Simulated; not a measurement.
# MgSi: energies, forces and stress near the listed structure, part 2 of 2

A set of self-consistent runs on MgSi under random distortions, further strains and shifts, distortions that keep the symmetry, other functionals, to map its energy surface near the listed cell.

DFT PBE, scalar-relativistic, plane waves, PAW. The steps go on from the part before.

## Step 6: A change within a subgroup

Against the listed cell: strain xx, yy, zz, yz, xz, xy = -2.5, +8.6, +1.6, +0.0, +0.0, +0.0 %; atoms moved by 0.15 Å root mean square, at most 0.15 Å.

The input, input.yaml:

```yaml
crystal:
  lattice:
    - [2.8360040733, 0.0, 0.0]
    - [0.0, 3.1572652746, 0.0]
    - [0.0, 0.0, 4.1692049348]
  atoms:
    - { symbol: Mg, position: [0.0515748554, 0.0, 0.0] }
    - { symbol: Si, position: [0.4484251446, 0.5, 0.5] }
basis:
  ecutwfc: 420
kpoints:
  mp_grid: { grid: [14, 12, 10] }
hamiltonian:
  xc: pbe
scf:
  occupations: { method: gaussian, width: 0.1 }
output:
  forces: true
  stress: true
  eigenvalues: true
  populations: true
```

The run is started by

```
> dft run input.yaml --threads 1 --pin off --max-ram 1331MiB --backend cpu --events-out ev --progress --plain --runs-dir out
```

The program printed:

```text
Warning: RAYON_NUM_THREADS=1 ignored (pool sized by the plan → 1); use --threads N
[... 9 set-up lines as earlier in the session ...]
Crystal: 2 atoms, lattice volume = 37.331 Å³
Basis set: ecut = 420 eV, 727 PW (Γ), exchange–correlation on 40×48×60 points (8 copies of the dense FFT grid, shifted against one another)
Bands: 11, of which v1, the nominal top of the filled ones, is band 7 counted from 1 (6 counted from 0)
Symmetry: 4 space group operations
Space group: Pmm2 (ITA 25), of the structure as read, at distance tolerance 3.3e-5 Å
k-points: 336 of 1680 (time reversal used)
[... 8 set-up lines as earlier in the session ...]
SCF iter   1: F=—  HF=-2559.290334 eV  |F-HF|=—  |Δ(HF+E_count)|=         —  Δρ=2.35e-3  dr2=2.43e-3  ethr=1.77e-3  ⟨swp⟩=5.1  Hψ=23230  notcnv=0
preconditioner: auto → none  [metal: Δε(μ)=0.022 eV  Ē_g=8.631 eV  σ=0.100 eV  W_gap=0.13  n_scr=6 (ndim 8)  ℏωp=14.9 eV  f_vac=0.000  D(μ)=0.79/eV (n_scr^D=2)  sad-step TF]
SCF iter   2: F=—  HF=-2559.289981 eV  |F-HF|=—  |Δ(HF+E_count)|=   3.53e-4  Δρ=1.58e-3  dr2=1.23e-3  ethr=1.74e-5  ⟨swp⟩=2.4  Hψ=7673  notcnv=0
SCF iter   3: F=—  HF=-2559.289848 eV  |F-HF|=—  |Δ(HF+E_count)|=   1.33e-4  Δρ=6.54e-4  dr2=1.92e-4  ethr=8.78e-6  ⟨swp⟩=2.2  Hψ=4820  notcnv=0
SCF iter   4: F=—  HF=-2559.289763 eV  |F-HF|=—  |Δ(HF+E_count)|=   8.48e-5  Δρ=2.11e-4  dr2=1.52e-5  ethr=1.37e-6  ⟨swp⟩=2.5  Hψ=5639  notcnv=0
SCF iter   5: F=—  HF=-2559.289738 eV  |F-HF|=—  |Δ(HF+E_count)|=   2.50e-5  Δρ=4.35e-5  dr2=1.31e-6  ethr=1.09e-7  ⟨swp⟩=2.5  Hψ=6267  notcnv=0
SCF iter   6: F=—  HF=-2559.289737 eV  |F-HF|=—  |Δ(HF+E_count)|=   3.57e-7  Δρ=1.96e-5  dr2=1.63e-7  ethr=9.39e-9  ⟨swp⟩=2.9  Hψ=5828  notcnv=0
SCF iter   7: F=-2559.289737 eV  HF=-2559.289737 eV  |F-HF|=3.35e-9  |Δ(HF+E_count)|=   8.04e-8  Δρ=3.36e-6  dr2=3.12e-9  ethr=7.14e-10  ⟨swp⟩=4.4  Hψ=11850  notcnv=0
SCF 1 converged in 7 iterations: F = -2559.289737 eV  dr2 = 3.12e-9
SCF converged after 7 iterations
Free energy (F): -2559.289737 eV
Harris-Foulkes:  -2559.289737 eV  (|F-HF|=3.35e-9)
Internal energy: -2559.285815 eV  (E = F + TS)
E sigma→0 (E₀):  -2559.287776 eV
Entropy (-TS):   -0.003923 eV (-1.961 meV/atom)
Fermi energy:    7.513949 eV
--- Per-component energies (eV) ---
  E_band       = -330.951480
  E_kinetic    = 113.885843
  E_local      = -1687.327356  (includes V_loc(G=0)·N_el)
  E_nonlocal   = 121.126860
  E_hartree    = 617.457935
  E_xc         = -83.699141
  E_vxc        = -83.494925  (∫ρ·V_xc dr)
  E_paw        = -804.625646  (= ΣΔE_a)
  E_vpaw       = -30.058630  (= ΣTr[D̂ρ^β])
  E_aug_tail   = 0.000002  (compensation charges beyond the density's cutoff)
  E_ewald      = -836.104311
  E_smearing   = -0.003923  (= −TS)
  E_closure    = -0.000000  (closes the sum)
  Σ components = -2559.289737   (vs F -2559.289737, Δ=0.00e0)
--- Forces (eV/Å), atoms counted from 1 ---
  atom   1  Mg    -0.36221473    -0.00000000     0.00000000
  atom   2  Si     0.36221046    -0.00000000    -0.00000000
  max |Σ_I F_I| component: 4.28e-6 eV/Å
--- Stress (GPa, compression-positive) ---
        0.730609      -0.000000       0.000000
       -0.000000      -3.318131       0.000000
        0.000000       0.000000      -4.775241
  P = ⅓ Tr σ = -2.4543 GPa (-24.543 kbar)
--- Band table (eV; the first three rows and the last of 336) ---
  k-point 0: bands = ["-68.6633", "-35.4107", "-35.4043", "-35.3999", "-3.2286", "4.9981", "6.7029", "10.0466", "12.2569", "13.1565", "15.9017"]
  k-point 1: bands = ["-68.6633", "-35.4107", "-35.4043", "-35.3999", "-3.1630", "4.1493", "7.7110", "10.0873", "12.3363", "13.1914", "15.9630"]
  k-point 2: bands = ["-68.6633", "-35.4106", "-35.4042", "-35.4001", "-2.9742", "2.9494", "9.3906", "10.2007", "12.5732", "13.2877", "16.1339"]
  k-point 335: bands = ["-68.6572", "-35.4620", "-35.4236", "-35.3925", "3.8386", "5.0331", "5.8848", "6.9630", "8.7342", "9.0565", "9.1432"]
--- Löwdin populations: 2 sites ---
  site symbol       q [e]
     0     Mg      8.7412
     1     Si      5.0335
  spilling = 0.016092 (of n_electrons = 14.000000)
```

Wall time 33 s (1 thread of an x86-64 CPU, shared host); peak memory 0.46 GiB.

By site:

| atom | Löwdin electrons |
| --- | --- |
| Mg1 | 8.74 |
| Si2 | 5.03 |

The Löwdin counts miss 0.23 of the 14 electrons, which the atomic orbitals do not span, so they are no charges.

## Step 7: A change within a subgroup

What differs from the listed cell: strain xx, yy, zz, yz, xz, xy = +3.0, +3.0, +9.0, +1.0, -1.0, -0.1 %; atoms moved by 0.15 Å root mean square, at most 0.15 Å.

The input, input.yaml:

```yaml
crystal:
  lattice:
    - [2.9945697142, -0.0025884707, -0.0279205824]
    - [-0.0025884707, 2.9945697142, 0.0279205824]
    - [-0.0393928992, 0.0393928992, 4.471217162]
  atoms:
    - { symbol: Mg, position: [0.03646893, 0.03646893, 0.0] }
    - { symbol: Si, position: [0.46353107, 0.46353107, 0.5] }
basis:
  ecutwfc: 420
kpoints:
  mp_grid: { grid: [12, 12, 8] }
hamiltonian:
  xc: pbe
scf:
  occupations: { method: gaussian, width: 0.1 }
output:
  forces: true
  stress: true
  eigenvalues: true
  populations: true
```

The run is started by

```
> dft run input.yaml --threads 1 --pin off --max-ram 1331MiB --backend cpu --events-out ev --progress --plain --runs-dir out
```

The program printed:

```text
Warning: RAYON_NUM_THREADS=1 ignored (pool sized by the plan → 1); use --threads N
[... 9 set-up lines as earlier in the session ...]
Crystal: 2 atoms, lattice volume = 40.089 Å³
Basis set: ecut = 420 eV, 769 PW (Γ), exchange–correlation on 48×48×60 points (8 copies of the dense FFT grid, shifted against one another)
Bands: 11, of which v1, the nominal top of the filled ones, is band 7 counted from 1 (6 counted from 0)
Symmetry: 2 space group operations
Space group: C2 (ITA 5), of the structure as read, at distance tolerance 3.4e-5 Å
k-points: 320 of 1152 (time reversal used)
[... 8 set-up lines as earlier in the session ...]
SCF iter   1: F=—  HF=-2559.198818 eV  |F-HF|=—  |Δ(HF+E_count)|=         —  Δρ=1.58e-3  dr2=1.03e-3  ethr=1.77e-3  ⟨swp⟩=5.1  Hψ=22111  notcnv=0
preconditioner: auto → none  [metal: Δε(μ)=0.004 eV  Ē_g=8.234 eV  σ=0.100 eV  W_gap=0.02  n_scr=6 (ndim 8)  ℏωp=14.4 eV  f_vac=0.000  D(μ)=0.97/eV (n_scr^D=2)  sad-step TF]
SCF iter   2: F=—  HF=-2559.198502 eV  |F-HF|=—  |Δ(HF+E_count)|=   3.16e-4  Δρ=1.11e-3  dr2=6.23e-4  ethr=7.38e-6  ⟨swp⟩=1.9  Hψ=6486  notcnv=0
SCF iter   3: F=—  HF=-2559.198475 eV  |F-HF|=—  |Δ(HF+E_count)|=   2.76e-5  Δρ=5.21e-4  dr2=2.78e-4  ethr=4.45e-6  ⟨swp⟩=2.0  Hψ=4433  notcnv=0
SCF iter   4: F=—  HF=-2559.198405 eV  |F-HF|=—  |Δ(HF+E_count)|=   6.94e-5  Δρ=2.13e-4  dr2=3.23e-5  ethr=1.99e-6  ⟨swp⟩=1.3  Hψ=3726  notcnv=0
SCF iter   5: F=—  HF=-2559.198432 eV  |F-HF|=—  |Δ(HF+E_count)|=   2.64e-5  Δρ=7.78e-5  dr2=4.13e-6  ethr=2.31e-7  ⟨swp⟩=1.8  Hψ=3920  notcnv=0
SCF iter   6: F=—  HF=-2559.198430 eV  |F-HF|=—  |Δ(HF+E_count)|=   1.21e-6  Δρ=1.85e-5  dr2=2.67e-7  ethr=2.95e-8  ⟨swp⟩=2.0  Hψ=4430  notcnv=0
SCF iter   7: F=-2559.198430 eV  HF=-2559.198430 eV  |F-HF|=3.25e-8  |Δ(HF+E_count)|=   7.59e-8  Δρ=7.55e-6  dr2=4.58e-8  ethr=7.14e-10  ⟨swp⟩=5.0  Hψ=13891  notcnv=0
SCF 1 converged in 7 iterations: F = -2559.198430 eV  dr2 = 4.58e-8
SCF converged after 7 iterations
Free energy (F): -2559.198430 eV
Harris-Foulkes:  -2559.198430 eV  (|F-HF|=3.25e-8)
Internal energy: -2559.193567 eV  (E = F + TS)
E sigma→0 (E₀):  -2559.195998 eV
Entropy (-TS):   -0.004864 eV (-2.432 meV/atom)
Fermi energy:    6.723453 eV
--- Per-component energies (eV) ---
  E_band       = -340.923696
  E_kinetic    = 112.232173
  E_local      = -1721.446645  (includes V_loc(G=0)·N_el)
  E_nonlocal   = 120.937066
  E_hartree    = 630.092423
  E_xc         = -82.872206
  E_vxc        = -82.389116  (∫ρ·V_xc dr)
  E_paw        = -804.729695  (= ΣΔE_a)
  E_vpaw       = -30.440290  (= ΣTr[D̂ρ^β])
  E_aug_tail   = 0.000004  (compensation charges beyond the density's cutoff)
  E_ewald      = -813.406687
  E_smearing   = -0.004864  (= −TS)
  E_closure    = 0.000000  (closes the sum)
  Σ components = -2559.198430   (vs F -2559.198430, Δ=0.00e0)
--- Forces (eV/Å), atoms counted from 1 ---
  atom   1  Mg    -0.16369189    -0.16369189     0.00000000
  atom   2  Si     0.16367827     0.16367827    -0.00000000
  max |Σ_I F_I| component: 1.36e-5 eV/Å
--- Stress (GPa, compression-positive) ---
       -4.013981       0.601691      -0.058155
        0.601691      -4.013981       0.058155
       -0.058155       0.058155     -10.219116
  P = ⅓ Tr σ = -6.0824 GPa (-60.824 kbar)
--- Band table (eV; the first three rows and the last of 320) ---
  k-point 0: bands = ["-69.5113", "-36.2590", "-36.2584", "-36.2468", "-3.5402", "3.9477", "5.1825", "11.1121", "11.1414", "12.7095", "14.6239"]
  k-point 1: bands = ["-69.5113", "-36.2590", "-36.2584", "-36.2469", "-3.4579", "2.8732", "6.4859", "11.1618", "11.1832", "12.8009", "14.7089"]
  k-point 2: bands = ["-69.5113", "-36.2590", "-36.2584", "-36.2469", "-3.2315", "1.6154", "8.4436", "11.2815", "11.3012", "13.0637", "14.9443"]
  k-point 319: bands = ["-69.5065", "-36.2888", "-36.2883", "-36.2408", "3.0993", "4.9280", "4.9530", "6.5345", "8.2170", "8.4353", "8.7113"]
--- Löwdin populations: 2 sites ---
  site symbol       q [e]
     0     Mg      8.7990
     1     Si      4.9619
  spilling = 0.017081 (of n_electrons = 14.000000)
```

It took 32 s on 1 thread of an x86-64 CPU, shared host; peak memory 0.46 GiB.

Per atom:

| atom | Löwdin electrons |
| --- | --- |
| Mg1 | 8.80 |
| Si2 | 4.96 |

The Löwdin counts miss 0.24 of the 14 electrons, which the atomic orbitals do not span, so they are no charges.

## Step 8: A distortion that keeps the symmetry

What differs from the listed cell: strain xx, yy, zz, yz, xz, xy = +4.3, +4.3, +1.3, +0.0, +0.0, +0.0 %.

The input, input.yaml:

```yaml
crystal:
  lattice:
    - [3.0320589129, 0.0, 0.0]
    - [0.0, 3.0320589129, 0.0]
    - [0.0, 0.0, 4.154801906]
  atoms:
    - { symbol: Mg, position: [0.0, 0.0, 0.0] }
    - { symbol: Si, position: [0.5, 0.5, 0.5] }
basis:
  ecutwfc: 420
kpoints:
  mp_grid: { grid: [14, 14, 10] }
hamiltonian:
  xc: pbe
scf:
  occupations: { method: gaussian, width: 0.1 }
output:
  forces: true
  stress: true
  eigenvalues: true
```

The run is started by

```
> dft run input.yaml --threads 1 --pin off --max-ram 1331MiB --backend cpu --events-out ev --progress --plain --runs-dir out
```

The program printed:

```text
Warning: RAYON_NUM_THREADS=1 ignored (pool sized by the plan → 1); use --threads N
[... 9 set-up lines as earlier in the session ...]
Crystal: 2 atoms, lattice volume = 38.197 Å³
Basis set: ecut = 420 eV, 749 PW (Γ), exchange–correlation on 48×48×60 points (8 copies of the dense FFT grid, shifted against one another)
Bands: 11, of which v1, the nominal top of the filled ones, is band 7 counted from 1 (6 counted from 0)
[... 2 set-up lines as earlier in the session ...]
k-points: 216 of 1960
[... 8 set-up lines as earlier in the session ...]
SCF iter   1: F=—  HF=-2559.359776 eV  |F-HF|=—  |Δ(HF+E_count)|=         —  Δρ=2.33e-3  dr2=2.56e-3  ethr=1.77e-3  ⟨swp⟩=5.1  Hψ=14834  notcnv=0
preconditioner: auto → none  [metal: Δε(μ)=0.035 eV  Ē_g=8.496 eV  σ=0.100 eV  W_gap=0.19  n_scr=6 (ndim 8)  ℏωp=14.7 eV  f_vac=0.000  D(μ)=0.75/eV (n_scr^D=2)  sad-step TF]
SCF iter   2: F=—  HF=-2559.359253 eV  |F-HF|=—  |Δ(HF+E_count)|=   5.23e-4  Δρ=1.60e-3  dr2=1.40e-3  ethr=1.83e-5  ⟨swp⟩=1.6  Hψ=4288  notcnv=0
SCF iter   3: F=—  HF=-2559.359024 eV  |F-HF|=—  |Δ(HF+E_count)|=   2.29e-4  Δρ=5.06e-4  dr2=1.95e-4  ethr=1.00e-5  ⟨swp⟩=2.0  Hψ=2975  notcnv=0
SCF iter   4: F=—  HF=-2559.358966 eV  |F-HF|=—  |Δ(HF+E_count)|=   5.73e-5  Δρ=2.18e-4  dr2=3.13e-5  ethr=1.40e-6  ⟨swp⟩=1.5  Hψ=2609  notcnv=0
SCF iter   5: F=—  HF=-2559.358938 eV  |F-HF|=—  |Δ(HF+E_count)|=   2.87e-5  Δρ=4.78e-5  dr2=1.34e-6  ethr=2.23e-7  ⟨swp⟩=2.0  Hψ=2985  notcnv=0
SCF iter   6: F=—  HF=-2559.358937 eV  |F-HF|=—  |Δ(HF+E_count)|=   3.23e-7  Δρ=2.65e-5  dr2=5.34e-7  ethr=9.55e-9  ⟨swp⟩=1.8  Hψ=2744  notcnv=0
SCF iter   7: F=-2559.358937 eV  HF=-2559.358937 eV  |F-HF|=6.43e-10  |Δ(HF+E_count)|=   1.97e-7  Δρ=1.72e-6  dr2=8.25e-10  ethr=7.14e-10  ⟨swp⟩=3.5  Hψ=8717  notcnv=0
SCF 1 converged in 7 iterations: F = -2559.358937 eV  dr2 = 8.25e-10
SCF converged after 7 iterations
Free energy (F): -2559.358937 eV
Harris-Foulkes:  -2559.358937 eV  (|F-HF|=6.43e-10)
Internal energy: -2559.355300 eV  (E = F + TS)
E sigma→0 (E₀):  -2559.357119 eV
Entropy (-TS):   -0.003637 eV (-1.819 meV/atom)
Fermi energy:    7.270221 eV
--- Per-component energies (eV) ---
  E_band       = -334.139465
  E_kinetic    = 113.151540
  E_local      = -1689.935800  (includes V_loc(G=0)·N_el)
  E_nonlocal   = 120.969551
  E_hartree    = 617.519989
  E_xc         = -83.359899
  E_vxc        = -83.038542  (∫ρ·V_xc dr)
  E_paw        = -804.715040  (= ΣΔE_a)
  E_vpaw       = -30.326686  (= ΣTr[D̂ρ^β])
  E_aug_tail   = 0.000005  (compensation charges beyond the density's cutoff)
  E_ewald      = -832.985644
  E_smearing   = -0.003637  (= −TS)
  E_closure    = -0.000000  (closes the sum)
  Σ components = -2559.358937   (vs F -2559.358937, Δ=0.00e0)
--- Forces (eV/Å), atoms counted from 1 ---
  atom   1  Mg     0.00000000     0.00000000     0.00000000
  atom   2  Si    -0.00000000     0.00000000     0.00000000
  max |Σ_I F_I| component: 1.23e-31 eV/Å
--- Stress (GPa, compression-positive) ---
       -3.981936       0.000000       0.000000
        0.000000      -3.981936       0.000000
        0.000000       0.000000      -6.497085
  P = ⅓ Tr σ = -4.8203 GPa (-48.203 kbar)
--- Band table (eV; the first three rows and the last of 216) ---
  k-point 0: bands = ["-68.9394", "-35.6862", "-35.6862", "-35.6805", "-3.2885", "4.9776", "6.6940", "11.0466", "11.0466", "12.5818", "14.6270"]
  k-point 1: bands = ["-68.9394", "-35.6861", "-35.6861", "-35.6805", "-3.2217", "4.1156", "7.7194", "11.0862", "11.0862", "12.6598", "14.6947"]
  k-point 2: bands = ["-68.9394", "-35.6861", "-35.6861", "-35.6807", "-3.0292", "2.8994", "9.4306", "11.1963", "11.1963", "12.8901", "14.8904"]
  k-point 215: bands = ["-68.9354", "-35.7126", "-35.7126", "-35.6753", "3.4679", "5.2403", "5.2403", "6.7193", "8.5233", "8.5233", "8.8020"]
```

Wall time 11 s (1 thread of an x86-64 CPU, shared host); peak memory 0.38 GiB.

## Step 9: Another functional, on a distorted cell: r2SCAN

The change: strain xx, yy, zz, yz, xz, xy = -2.3, -2.3, +6.7, +0.0, +0.0, +0.0 %.

The input, input.yaml:

```yaml
crystal:
  lattice:
    - [2.8410646789, 0.0, 0.0]
    - [0.0, 2.8410646789, 0.0]
    - [0.0, 0.0, 4.377741095]
  atoms:
    - { symbol: Mg, position: [0.0, 0.0, 0.0] }
    - { symbol: Si, position: [0.5, 0.5, 0.5] }
basis:
  ecutwfc: 500
kpoints:
  mp_grid: { grid: [14, 14, 10] }
hamiltonian:
  xc: r2scan
scf:
  occupations: { method: gaussian, width: 0.1 }
output:
  forces: true
  stress: true
  eigenvalues: true
```

The run is started by

```
> dft run input.yaml --threads 1 --pin off --max-ram 1331MiB --backend cpu --events-out ev --progress --plain --runs-dir out
```

The program printed:

```text
Warning: RAYON_NUM_THREADS=1 ignored (pool sized by the plan → 1); use --threads N
[... 2 set-up lines as earlier in the session ...]
Pseudopotential: Mg, paw, valence charge 10, recommended cutoff 500 eV (meta_gga), Mg.paw
Pseudopotential: Si, paw, valence charge 4, recommended cutoff 500 eV (meta_gga), Si.paw
Functional definition: r2SCAN
  parameter k0 = 0.174
  parameter k1 = 0.065
  parameter a1 = 4.9479
  exchange = r2scan_x(k0 = k0, k1 = k1, a1 = a1)
  correlation = r2scan_c
Crystal: 2 atoms, lattice volume = 35.336 Å³
Basis set: ecut = 500 eV, 919 PW (Γ), exchange–correlation on 96×96×128 points (64 copies of the dense FFT grid, shifted against one another)
Bands: 11, of which v1, the nominal top of the filled ones, is band 7 counted from 1 (6 counted from 0)
[... 1 set-up line as earlier in the session ...]
Space group: P4/mmm (ITA 123), of the structure as read, at distance tolerance 3.3e-5 Å
k-points: 216 of 1960
[... 3 set-up lines as earlier in the session ...]
PAW frozen core: Mg, regenerated for the run's functional (the file was generated under x = pbe(κ = 0.804, μ = 0.2195149727645171), c = pbe(β = 0.06672455060314922))
PAW frozen core: Si, regenerated for the run's functional (the file was generated under x = pbe(κ = 0.804, μ = 0.2195149727645171), c = pbe(β = 0.06672455060314922))
PAW one-centre angular grid: Mg, 302 points (default); XC on 224 Gauss nodes
PAW one-centre angular grid: Si, 302 points (default); XC on 160 Gauss nodes
[... 2 set-up lines as earlier in the session ...]
Functional: x = r2scan, c = r2scan; τ floored in thin density (d = 2e-4 eV/Å³)
SCF iter   1: F=—  HF=-2565.049587 eV  |F-HF|=—  |Δ(HF+E_count)|=         —  Δρ=6.99e-3  dr2=9.86e-3  dr2_τ=2.62e-3  ethr=1.77e-3  ⟨swp⟩=5.1  Hψ=15442  notcnv=0
preconditioner: auto → none  [metal: Δε(μ)=0.016 eV  Ē_g=9.529 eV  σ=0.100 eV  W_gap=0.09  n_scr=6 (ndim 8)  ℏωp=15.3 eV  f_vac=0.000  D(μ)=0.70/eV (n_scr^D=2)  sad-step TF]
SCF iter   2: F=—  HF=-2565.071004 eV  |F-HF|=—  |Δ(HF+E_count)|=   2.14e-2  Δρ=3.47e-3  dr2=3.25e-3  dr2_τ=3.59e-5  ethr=7.04e-5  ⟨swp⟩=2.0  Hψ=6453  notcnv=0  defer=27
SCF iter   3: F=—  HF=-2565.071949 eV  |F-HF|=—  |Δ(HF+E_count)|=   9.44e-4  Δρ=8.97e-4  dr2=2.18e-4  dr2_τ=2.57e-6  ethr=2.32e-5  ⟨swp⟩=2.6  Hψ=3520  notcnv=0  defer=27
SCF iter   4: F=—  HF=-2565.072077 eV  |F-HF|=—  |Δ(HF+E_count)|=   1.28e-4  Δρ=1.36e-4  dr2=1.95e-5  dr2_τ=1.16e-7  ethr=1.56e-6  ⟨swp⟩=2.1  Hψ=3051  notcnv=0  defer=27
SCF iter   5: F=—  HF=-2565.072078 eV  |F-HF|=—  |Δ(HF+E_count)|=   5.95e-7  Δρ=5.06e-5  dr2=1.01e-6  dr2_τ=6.25e-9  ethr=1.40e-7  ⟨swp⟩=2.0  Hψ=2842  notcnv=0  defer=27
SCF iter   6: F=-2565.072080 eV  HF=-2565.072080 eV  |F-HF|=3.79e-8  |Δ(HF+E_count)|=   1.89e-6  Δρ=8.38e-6  dr2=2.85e-8  dr2_τ=3.59e-10  ethr=7.14e-10  ⟨swp⟩=4.4  Hψ=12315  notcnv=0
SCF 1 converged in 6 iterations: F = -2565.072080 eV  dr2 = 2.85e-8
SCF converged after 6 iterations
Free energy (F): -2565.072080 eV
Harris-Foulkes:  -2565.072080 eV  (|F-HF|=3.79e-8)
Internal energy: -2565.068661 eV  (E = F + TS)
E sigma→0 (E₀):  -2565.070370 eV
Entropy (-TS):   -0.003418 eV (-1.709 meV/atom)
Fermi energy:    8.280484 eV
--- Per-component energies (eV) ---
  E_band       = -338.893036
  E_kinetic    = 114.483354
  E_local      = -1673.901743  (includes V_loc(G=0)·N_el)
  E_nonlocal   = 120.184771
  E_hartree    = 614.996646
  E_xc         = -78.309376
  E_vxc        = -88.969271  (∫ρ·V_xc dr)
  E_paw        = -815.225714  (= ΣΔE_a)
  E_vpaw       = -45.334525  (= ΣTr[D̂ρ^β])
  E_aug_tail   = 0.000004  (compensation charges beyond the density's cutoff)
  E_vtau       = 4.648805  (kinetic-family band-sum trace: ∫τ·v_τ [+ j·A + Jᵃ·Aᵃ] dr)
  E_ewald      = -847.193962
  E_core_change = -0.102641  (= ΣΔE_core)
  E_smearing   = -0.003418  (= −TS)
  E_closure    = -0.000000  (closes the sum)
  Σ components = -2565.072080   (vs F -2565.072080, Δ=0.00e0)
--- Forces (eV/Å), atoms counted from 1 ---
  atom   1  Mg    -0.00000000     0.00000000     0.00000000
  atom   2  Si     0.00000000     0.00000000     0.00000000
  max |Σ_I F_I| component: 1.02e-30 eV/Å
--- Stress (GPa, compression-positive) ---
       -0.016537       0.000000       0.000000
        0.000000      -0.016537       0.000000
        0.000000       0.000000      -7.971785
  P = ⅓ Tr σ = -2.6683 GPa (-26.683 kbar)
--- Band table (eV; the first three rows and the last of 216) ---
  k-point 0: bands = ["-71.0837", "-36.1728", "-36.1631", "-36.1631", "-3.6748", "4.4805", "6.2019", "13.7137", "13.7137", "14.5239", "18.3890"]
  k-point 1: bands = ["-71.0837", "-36.1728", "-36.1631", "-36.1631", "-3.6154", "3.6819", "7.1646", "13.7426", "13.7426", "14.5924", "18.4439"]
  k-point 2: bands = ["-71.0837", "-36.1729", "-36.1631", "-36.1631", "-3.4462", "2.5424", "8.8036", "13.8215", "13.8215", "14.7923", "18.5905"]
  k-point 215: bands = ["-71.0739", "-36.2172", "-36.2172", "-36.1603", "5.1530", "5.8052", "5.8052", "7.9397", "9.7807", "9.7807", "10.0451"]
```

It took 21 s on 1 thread of an x86-64 CPU, shared host; peak memory 0.46 GiB.

## Step 10: Results

What follows sums up all 2 parts.

| step | case | energy (meV/atom) | pressure (GPa) | largest force (eV/Å) | gap on the mesh (eV) |
| --- | --- | --- | --- | --- | --- |
| 2 | another functional, on a distorted cell: PBEsol | n/a | -7.6 | 0.00 | 0.00 |
| 3 | random moves and strain, cell strained | +0.0 | -5.2 | 0.34 | 0.00 |
| 4 | a distortion that keeps the symmetry | -29.5* | 9.3 | 0.00 | 0.00 |
| 5 | a change within the space group | -47.6* | -4.9 | 0.00 | 0.00 |
| 6 | a change within a subgroup | -16.8* | -2.5 | 0.36 | 0.00 |
| 7 | a change within a subgroup | +29.1 | -6.1 | 0.23 | 0.00 |
| 8 | a distortion that keeps the symmetry | -51.5* | -4.8 | 0.00 | 0.00 |
| 9 | another functional, on a distorted cell: r2SCAN | n/a | -2.7 | 0.00 | 0.00 |

Energies are counted from step 3, with the smearing taken to zero; a star marks another k mesh, which can shift energies by itself, so starred rows don't rank against the others. Other atoms or functionals have another zero of energy (n/a). A gap of 0.00 means none on the mesh at this level.

In words: Among the distorted cells of the listed formula and level the largest force, 0.36 eV/Å, comes in step 6, shared by 2 atoms. The pressure is 9.3 GPa in the smallest cell and -6.1 GPa in the largest; between them shape and moved atoms count too. The distorted cells of the listed formula and level show no gap on the mesh.
